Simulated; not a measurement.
# The cluster Si8P−: reading failed and doubtful runs

2 inputs were typed for the cluster Si8P−. Each is run as it stands; the log then has to tell whether the result can be used.

Program: an electronic-structure code, Gaussian basis. Level of theory: the settings change from run to run. These are calculated values, not measurements.

1 further run of the same task is left out (set aside as unsound or not needed). Runs told in other sessions of the task aren't counted.

### 1 The relaxed structure

The geometry comes from an earlier relaxation with r2SCAN-D4/def2-SVPD; it is a stationary point, not always the lowest conformer.

9 atoms, charge -1, spin multiplicity 1.

Atoms are counted from 1 here; the program's logs count them from 0.

Bond lengths: P1–Si5 2.351 Å, P1–Si7 2.408 Å, P1–Si8 2.351 Å, P1–Si9 2.408 Å, Si2–Si3 2.534 Å, Si2–Si4 2.342 Å, Si2–Si6 2.342 Å, Si2–Si7 2.577 Å, Si2–Si9 2.577 Å, Si3–Si5 2.526 Å, Si3–Si8 2.525 Å, Si4–Si7 2.557 Å, Si4–Si8 2.408 Å, Si5–Si6 2.408 Å, Si6–Si9 2.557 Å, Si7–Si9 2.537 Å. Angles: Si5–P1–Si7 103.8°, Si5–P1–Si8 70.0°, Si5–P1–Si9 68.5°, Si7–P1–Si8 68.6°, Si7–P1–Si9 63.6°, Si8–P1–Si9 103.8°, Si3–Si2–Si4 66.4°, Si3–Si2–Si6 66.3°, Si3–Si2–Si7 100.1°, Si3–Si2–Si9 100.1°, Si4–Si2–Si6 131.2°, Si4–Si2–Si7 62.4°, Si4–Si2–Si9 115.7°, Si6–Si2–Si7 115.7°, Si6–Si2–Si9 62.4°, Si7–Si2–Si9 59.0°, Si2–Si3–Si5 83.0°, Si2–Si3–Si8 83.0° and more.

### 2 Input 1

in.yaml reads:

```yaml
crystal:
  periodic: [false, false, false]
  atoms:
    - {symbol: P, position_ang: [-2.793877, 0.670076, 2.265846]}
    - {symbol: Si, position_ang: [0.701203, -0.692708, 2.042783]}
    - {symbol: Si, position_ang: [-0.764532, -2.347371, 0.804003]}
    - {symbol: Si, position_ang: [-0.336903, -2.258250, 3.441038]}
    - {symbol: Si, position_ang: [-2.088359, -0.274174, 0.231164]}
    - {symbol: Si, position_ang: [0.277153, -0.092209, -0.180513]}
    - {symbol: Si, position_ang: [-0.983671, 0.192380, 3.779990]}
    - {symbol: Si, position_ang: [-2.476701, -1.645507, 2.522440]}
    - {symbol: Si, position_ang: [-0.618513, 1.481063, 1.625849]}
basis:
  gaussian: {orbitals: def2-SVPD}
total_charge: -1
magnetization: {spin_polarized: true, initial_magnetization: 0}
hamiltonian: {xc: {name: CAM-B3LYP}, dispersion: d3bjatm}
output: {forces: true}
```

On the command line:

```bash
$ dft run in.yaml --threads 4 --pin off --events-out ev --progress --plain --max-ram 4787MiB
```

Output:

```text
Functional definition: CAM-B3LYP
  name "CAM-B3LYP"
  cite "Yanai, Tew & Handy, Chem. Phys. Lett. 393, 51 (2004) doi:10.1016/j.cplett.2004.06.011"
  cite "Iikura, Tsuneda, Yanai & Hirao, J. Chem. Phys. 115, 3540 (2001) doi:10.1063/1.1383587"
  cite "Becke, Phys. Rev. A 38, 3098 (1988) doi:10.1103/PhysRevA.38.3098"
  cite "Lee, Yang & Parr, Phys. Rev. B 37, 785 (1988) doi:10.1103/PhysRevB.37.785"
  cite "Vosko, Wilk & Nusair, Can. J. Phys. 58, 1200 (1980) doi:10.1139/p80-159"
  parameter alpha = 0.19
  parameter beta = 0.46
  parameter omega = 0.33/bohr
  parameter ac = 0.81
  # Exact exchange under (alpha + beta erf(omega r))/r, Becke's under what is left of 1/r.
  exchange = (1 - alpha - beta)*b88_x + beta*b88_x_sr(omega) + alpha*exact_x + beta*exact_x_lr(omega)
  correlation = (1 - ac)*vwn5_c + ac*lyp_c
2055 factors; integrals over basis functions are off by at most 4.5e-4 eV
949 factors; integrals over basis functions are off by at most 7.4e-6 eV
Error: with its mean field the run needs 5.35 GiB of memory, and 4.67 GiB are given
refused for memory
```

It took 1.7 s on 4 threads of Intel Xeon at 2.60GHz, shared host; peak memory 0.56 GiB.

**Diagnosis.** The program refused the input before any cycle. The line that matters: «with its mean field the run needs 5.35 GiB of memory, and 4.67 GiB are given» The job doesn't fit into the memory allowed. It asks for 5.35 GiB, and 4.67 GiB are there. 

### 3 Input 2

in.yaml reads:

```yaml
crystal:
  periodic: [false, false, false]
  atoms:
    - {symbol: P, position_ang: [-5.371747, 1.312595, 4.331367]}
    - {symbol: Si, position_ang: [1.296098, -1.210665, 3.633688]}
    - {symbol: Si, position_ang: [-1.463482, -4.447517, 1.464602]}
    - {symbol: Si, position_ang: [-0.716249, -4.068306, 6.665269]}
    - {symbol: Si, position_ang: [-3.972920, -0.478458, 0.365662]}
    - {symbol: Si, position_ang: [0.524683, -0.427106, -0.335103]}
    - {symbol: Si, position_ang: [-1.837925, 0.240242, 7.120203]}
    - {symbol: Si, position_ang: [-4.738313, -3.268689, 4.788350]}
    - {symbol: Si, position_ang: [-1.084211, 2.764429, 2.923246]}
basis:
  gaussian: {orbitals: "6-31G*"}
total_charge: -1
hamiltonian: {xc: {name: PBEsol}, dispersion: d4}
scf: {omitted_lower_state_checks: [starts]}
output: {forces: true}
```

Same command.

Output:

```text
Functional definition: PBEsol
  name "PBEsol"
  cite "Perdew et al., Phys. Rev. Lett. 100, 136406 (2008) doi:10.1103/PhysRevLett.100.136406"
  cite "Perdew, Burke & Ernzerhof, Phys. Rev. Lett. 77, 3865 (1996) doi:10.1103/PhysRevLett.77.3865"
  parent pbesol
  exchange = pbesol_x
  correlation = pbesol_c
these checks for a lower state are left out or cut short: starts
1790 factors; their error is unknown
mean field evaluation 1: about -72080.1782 eV, gradient 6.2e1 eV
mean field evaluation 2: about -71702.6948 eV, gradient 1.7e2 eV
mean field evaluation 4: about -71935.8481 eV, gradient 1.3e2 eV
mean field evaluation 8: about -72108.1790 eV, gradient 5.0e0 eV
mean field evaluation 16: about -72108.4595 eV, gradient 1.3e-5 eV
mean field -72108.45949415 eV, -2649.9370095406 hartree, gradient 1.5e-5 eV, S^2 0.000000; 0 other end points of the search recorded, 0 dependent functions left out
the calculation of the forces begins
reference -72108.45955348 eV, -2649.9370117211 hartree; 64, 64 occupied and 107, 107 virtual orbitals, 1790 factors
Total energy: -72108.75438143 eV, -2649.9478464485 hartree
Atom 0 at    -5.371747     1.312595     4.331367 Å, force     0.950417    -0.634457    -0.222816 eV/Å
Atom 1 at     1.296098    -1.210665     3.633688 Å, force    -0.868626     0.028267    -0.554248 eV/Å
Atom 2 at    -1.463482    -4.447517     1.464602 Å, force    -0.060416     0.999903     0.477545 eV/Å
Atom 3 at    -0.716249    -4.068306     6.665269 Å, force    -0.499990     0.957193    -0.752206 eV/Å
Atom 4 at    -3.972920    -0.478458     0.365662 Å, force     0.714473    -0.024478     0.714181 eV/Å
Atom 5 at     0.524683    -0.427106    -0.335103 Å, force    -0.683293    -0.220051     1.323457 eV/Å
Atom 6 at    -1.837925     0.240242     7.120203 Å, force    -0.153443    -0.579141    -0.907227 eV/Å
Atom 7 at    -4.738313    -3.268689     4.788350 Å, force     0.869787     0.543244    -0.106045 eV/Å
Atom 8 at    -1.084211     2.764429     2.923246 Å, force    -0.268909    -1.070479     0.027361 eV/Å
Dipole moment:     0.395298    -0.242044    -0.072144 e Å
Checks for a lower state left out: starts
```

Wall time 3 s (4 threads of Intel Xeon at 2.60GHz, shared host).

Diagnosis: The run converged, but a converged run isn't a right one. The coordinates are in bohr but typed as ångström. The shortest distance is 4.12 Å (Si2–Si6), against 2.34 Å in the relaxed molecule. Its energy is no property of the relaxed molecule. To mend it, take the coordinates from the file in ångström.

### 4 Summary

```
input                level      ended                                              cause   time
    1  CAM-B3LYP/def2-SVPD    refused        the job doesn't fit into the memory allowed  1.7 s
    2        PBEsol/6-31G*  converged  the coordinates are in bohr but typed as ångström    3 s
```

In words: 1 refused, 1 converged. A refusal costs next to no computing time. The dangerous case is the input that converges on a wrong geometry, charge, spin, basis or grid: often only a look at the input shows it.
